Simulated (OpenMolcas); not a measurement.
# Au⁴⁺ among point charges: CASSCF and CASPT2 levels and susceptibility

Aim: the splitting of the states of Au⁴⁺ in the field of 4 point charges, its lowest levels with spin-orbit coupling and its magnetic susceptibility.

Program: OpenMolcas 26.06. Level of theory: state-averaged CASSCF and CASPT2, spin-orbit coupling by RASSI with atomic mean-field integrals. These are calculated values, not measurements, unless marked.

## 1. Starting point

- Species: Au⁴⁺ (gold, Z = 79, 75 electrons)
- Basis: ANO-RCC-VTZP [8s7p5d3f1g], 84 functions
- Scalar Hamiltonian: DKH2, point nucleus
- Inactive shells: 1s 2s 2p 3s 3p 3d 4s 4p 4d 4f 5s 5p
- Active space: 7 electrons in 5 orbitals (5d)
- Some configurations of this space: 5d⁷
- Orbitals: optimised for each spin and parity, averaged over all roots

The outer shells:

5d7
```
5d [↑↓][↑↓][↑ ][↑ ][↑ ]
```

The ion sits among 4 point charges of -2 e arranged as a tetrahedron (Td), 2.19 Å from the ion.

Each step is its own input file, run in one work folder so that later steps find the files of earlier ones. Labels, J, g values, rates, χT and fits are worked out afterwards by a script from the matrices that RASSI stores.

## 2. Basis and integrals

a.inp reads:

```
&GATEWAY
Coord
1

Au 0.0 0.0 0.0
Basis=ANO-RCC-VTZP
Group=NoSym
NoMove
AngMom=0.0 0.0 0.0
AMFI
XField
4 Angstrom 0
1.264397 1.264397 1.264397 -2.000000
1.264397 -1.264397 -1.264397 -2.000000
-1.264397 1.264397 -1.264397 -2.000000
-1.264397 -1.264397 1.264397 -2.000000
&SEWARD
```

Run with:

```console
$ OMP_NUM_THREADS=1 MOLCAS_MEM=1689 MOLCAS_PROJECT=a pymolcas a.inp > a.log
```

What it wrote:

```text
Basis set label: AU.ANO-RCC...8S7P5D3F1G.

      Electronic valence basis set:
      ------------------
      Associated Effective Charge  79.000000 au
      Associated Actual Charge     79.000000 au
      Nuclear Model: Point charge

      Shell  nPrim  nBasis  Cartesian Spherical Contaminant
         s      24       8        X
         p      21       7        X
         d      15       5                 X
         f      11       3                 X
         g       4       1                 X
                  Relativistic Douglas-Kroll-Hess integrals:
                    - DKH order of Hamiltonian: 2
                    - DKH order of Properties : 0
                  Atomic mean-field integrals
```

## 3. CASSCF: quartets, 10 roots

a.inp reads:

```
&RASSCF
FileOrb=start.orb
Symmetry=1
Spin=4
nActEl=7 0 0
Inactive=34
Ras2=5
CIRoot=10 10 1
SDav=10
CIMx=300
Iter=120 100
PrWF=0.3
OrbListing=Nothing
MaxOrb=0
>>> COPY $Project.JobIph JOB001
```

start.orb holds the contracted functions of the basis, ordered by shell, or the orbitals of the step before.

What it wrote:

```text
Wave function specifications:
      -----------------------------

      Number of closed shell electrons          68
      Number of electrons in active shells       7
      Max number of holes in RAS1 space          0
      Max nr of electrons in RAS3 space          0
      Number of inactive orbitals               34
      Number of active orbitals                  5
      Number of secondary orbitals              45
      Spin quantum number                      1.5
      State symmetry                             1
Orbital specifications:
      -----------------------

      Symmetry species                           1
                                                 a
      Frozen orbitals                            0
      Inactive orbitals                         34
      Active orbitals                            5
      RAS1 orbitals                              0
      RAS2 orbitals                              5
      RAS3 orbitals                              0
      Secondary orbitals                        45
      Deleted orbitals                           0
      Number of basis functions                 84
      Number of CSFs                            10
      Number of root(s) required                10
      Iter CI   SX   CI       RASSCF       Energy    max ROT     max BLB   max BLB  Level Ln srch  Step   QN
          iter iter root      energy       change     param      element    value   shift minimum  type update
 Nr of preliminary CI iterations:   1
      Total energies have been shifted. Add               -18000.00 au
        1   1   10    0  -997.07159859    0.00E+00   1.71E-01*  35  52 1  5.47E-01*  0.00   0.00    SX    NO
        2   1   10    0  -997.53623539   -4.65E-01* -3.42E-02   32  49 1 -1.58E-01*  0.00   0.00    SX    NO
        3   1   10    0  -997.57301346   -3.68E-02*  1.87E-02   25  70 1 -9.10E-02*  0.00   0.00    SX    NO
        4   1    9    0  -997.58074575   -7.73E-03*  1.04E-02   25  70 1  5.12E-02*  0.00   0.00    SX    NO
        5   1    9    0  -997.58341383   -2.67E-03*  3.97E-03   25  70 1 -3.15E-02*  0.00   0.62    QN   YES
        6   1    7    0  -997.58499154   -1.58E-03*  1.23E-04   29  74 1 -8.81E-04*  0.00   1.03    QN   YES
        7   1    5    0  -997.58499274   -1.20E-06* -1.84E-05   35  45 1  2.84E-05   0.00   1.01    QN   YES
        8   1    5    0  -997.58499274   -3.54E-09  -5.78E-06   38  44 1  6.75E-06   0.00   1.28    QN   YES
      Convergence after  8 iterations
        9   1    5    0  -997.58499274   -2.15E-10  -5.78E-06   34  48 1 -4.17E-07   0.00   1.28    QN   YES
      Natural orbitals and occupation numbers for root  1
      sym 1:   1.000000   1.000000   2.000000   1.000000   2.000000
      Natural orbitals and occupation numbers for root  2
      sym 1:   1.007412   1.992588   1.007412   1.000000   1.992588
      Natural orbitals and occupation numbers for root  3
      sym 1:   1.996135   1.000000   1.996135   1.003865   1.003865
::    RASSCF root number  1 Total energy: -18997.61494424
::    RASSCF root number  2 Total energy: -18997.60654275
::    RASSCF root number  3 Total energy: -18997.60654275
::    RASSCF root number  4 Total energy: -18997.60654275
::    RASSCF root number  5 Total energy: -18997.60001557
::    RASSCF root number  6 Total energy: -18997.60001557
::    RASSCF root number  7 Total energy: -18997.60001557
::    RASSCF root number  8 Total energy: -18997.53843606
::    RASSCF root number  9 Total energy: -18997.53843606
::    RASSCF root number 10 Total energy: -18997.53843606
```

## 4. Reference wave functions, doublets, 40 roots

a.inp reads:

```
&RASSCF
FileOrb=start.orb
Symmetry=1
Spin=2
nActEl=7 0 0
Inactive=34
Ras2=5
CIRoot=40 40 1
SDav=40
CIMx=300
Iter=120 100
PrWF=0.3
OrbListing=Nothing
MaxOrb=0
>>> COPY $Project.JobIph JOB002
```

Run with:

```console
$ OMP_NUM_THREADS=1 MOLCAS_MEM=1689 MOLCAS_PROJECT=a pymolcas a.inp > a.log
```

What it wrote:

```text
Wave function specifications:
      -----------------------------

      Number of closed shell electrons          68
      Number of electrons in active shells       7
      Max number of holes in RAS1 space          0
      Max nr of electrons in RAS3 space          0
      Number of inactive orbitals               34
      Number of active orbitals                  5
      Number of secondary orbitals              45
      Spin quantum number                      0.5
      State symmetry                             1
Orbital specifications:
      -----------------------

      Symmetry species                           1
                                                 a
      Frozen orbitals                            0
      Inactive orbitals                         34
      Active orbitals                            5
      RAS1 orbitals                              0
      RAS2 orbitals                              5
      RAS3 orbitals                              0
      Secondary orbitals                        45
      Deleted orbitals                           0
      Number of basis functions                 84
      Number of CSFs                            40
      Number of root(s) required                40
      Iter CI   SX   CI       RASSCF       Energy    max ROT     max BLB   max BLB  Level Ln srch  Step   QN
          iter iter root      energy       change     param      element    value   shift minimum  type update
 Nr of preliminary CI iterations:   1
      Total energies have been shifted. Add               -18000.00 au
        1   1    8    0  -997.48230336    0.00E+00  -3.52E-03   35  52 1 -8.08E-03*  0.00   0.00    SX    NO
        2   1    8    0  -997.48244152   -1.38E-04*  4.98E-04   33  48 1 -2.94E-03*  0.00   0.00    SX    NO
        3   1    8    0  -997.48244891   -7.39E-06*  3.35E-04   30  70 1  1.50E-03*  0.00   0.00    SX    NO
        4   1    7    0  -997.48245127   -2.36E-06*  1.89E-04   30  70 1 -9.22E-04*  0.00   0.00    SX    NO
        5   1    7    0  -997.48245215   -8.78E-07*  7.24E-05   30  70 1  5.68E-04*  0.00   0.62    QN   YES
        6   1    3    0  -997.48245267   -5.26E-07* -3.79E-07   31  42 1  1.05E-06   0.00   1.00    QN   YES
        7   1    2    0  -997.48245267   -2.18E-11  -1.02E-07   31  42 1  1.79E-07   0.00   1.01    QN   YES
      Convergence after  7 iterations
        8   1    2    0  -997.48245267    7.28E-12  -1.02E-07   35  51 1 -6.24E-08   0.00   1.01    QN   YES
      Natural orbitals and occupation numbers for root  1
      sym 1:   1.173431   1.069274   1.800291   1.181256   1.775747
      Natural orbitals and occupation numbers for root  2
      sym 1:   1.109210   1.101385   1.775747   1.213367   1.800291
      Natural orbitals and occupation numbers for root  3
      sym 1:   1.179430   1.206569   1.753075   1.248343   1.612584
::    RASSCF root number  1 Total energy: -18997.53613573
::    RASSCF root number  2 Total energy: -18997.53613573
::    RASSCF root number  3 Total energy: -18997.53505821
::    RASSCF root number  4 Total energy: -18997.53505821
::    RASSCF root number  5 Total energy: -18997.53505821
::    RASSCF root number  6 Total energy: -18997.53394060
::    RASSCF root number  7 Total energy: -18997.53154383
::    RASSCF root number  8 Total energy: -18997.53154383
::    RASSCF root number  9 Total energy: -18997.53154383
::    RASSCF root number 10 Total energy: -18997.51473776
::    RASSCF root number 11 Total energy: -18997.51473776
::    RASSCF root number 12 Total energy: -18997.51473776
::    RASSCF root number 13 Total energy: -18997.51272213
::    RASSCF root number 14 Total energy: -18997.51272213
::    RASSCF root number 15 Total energy: -18997.51272213
::    RASSCF root number 16 Total energy: -18997.50871990
::    RASSCF root number 17 Total energy: -18997.50871990
::    RASSCF root number 18 Total energy: -18997.50789975
::    RASSCF root number 19 Total energy: -18997.50789975
::    RASSCF root number 20 Total energy: -18997.50789975
::    RASSCF root number 21 Total energy: -18997.50671638
::    RASSCF root number 22 Total energy: -18997.50671638
::    RASSCF root number 23 Total energy: -18997.50671638
::    RASSCF root number 24 Total energy: -18997.49982967
::    RASSCF root number 25 Total energy: -18997.49982967
::    RASSCF root number 26 Total energy: -18997.49982967
::    RASSCF root number 27 Total energy: -18997.49658686
::    RASSCF root number 28 Total energy: -18997.49658686
::    RASSCF root number 29 Total energy: -18997.44553266
::    RASSCF root number 30 Total energy: -18997.44457848
```

[end of part 1 of 2]

Time and hardware: of two timed runs behind this, the shorter needed 17 s of wall time and the longer 33 s, on one thread of Arm Neoverse V2. The hosts were shared with other jobs, which can slow a run.
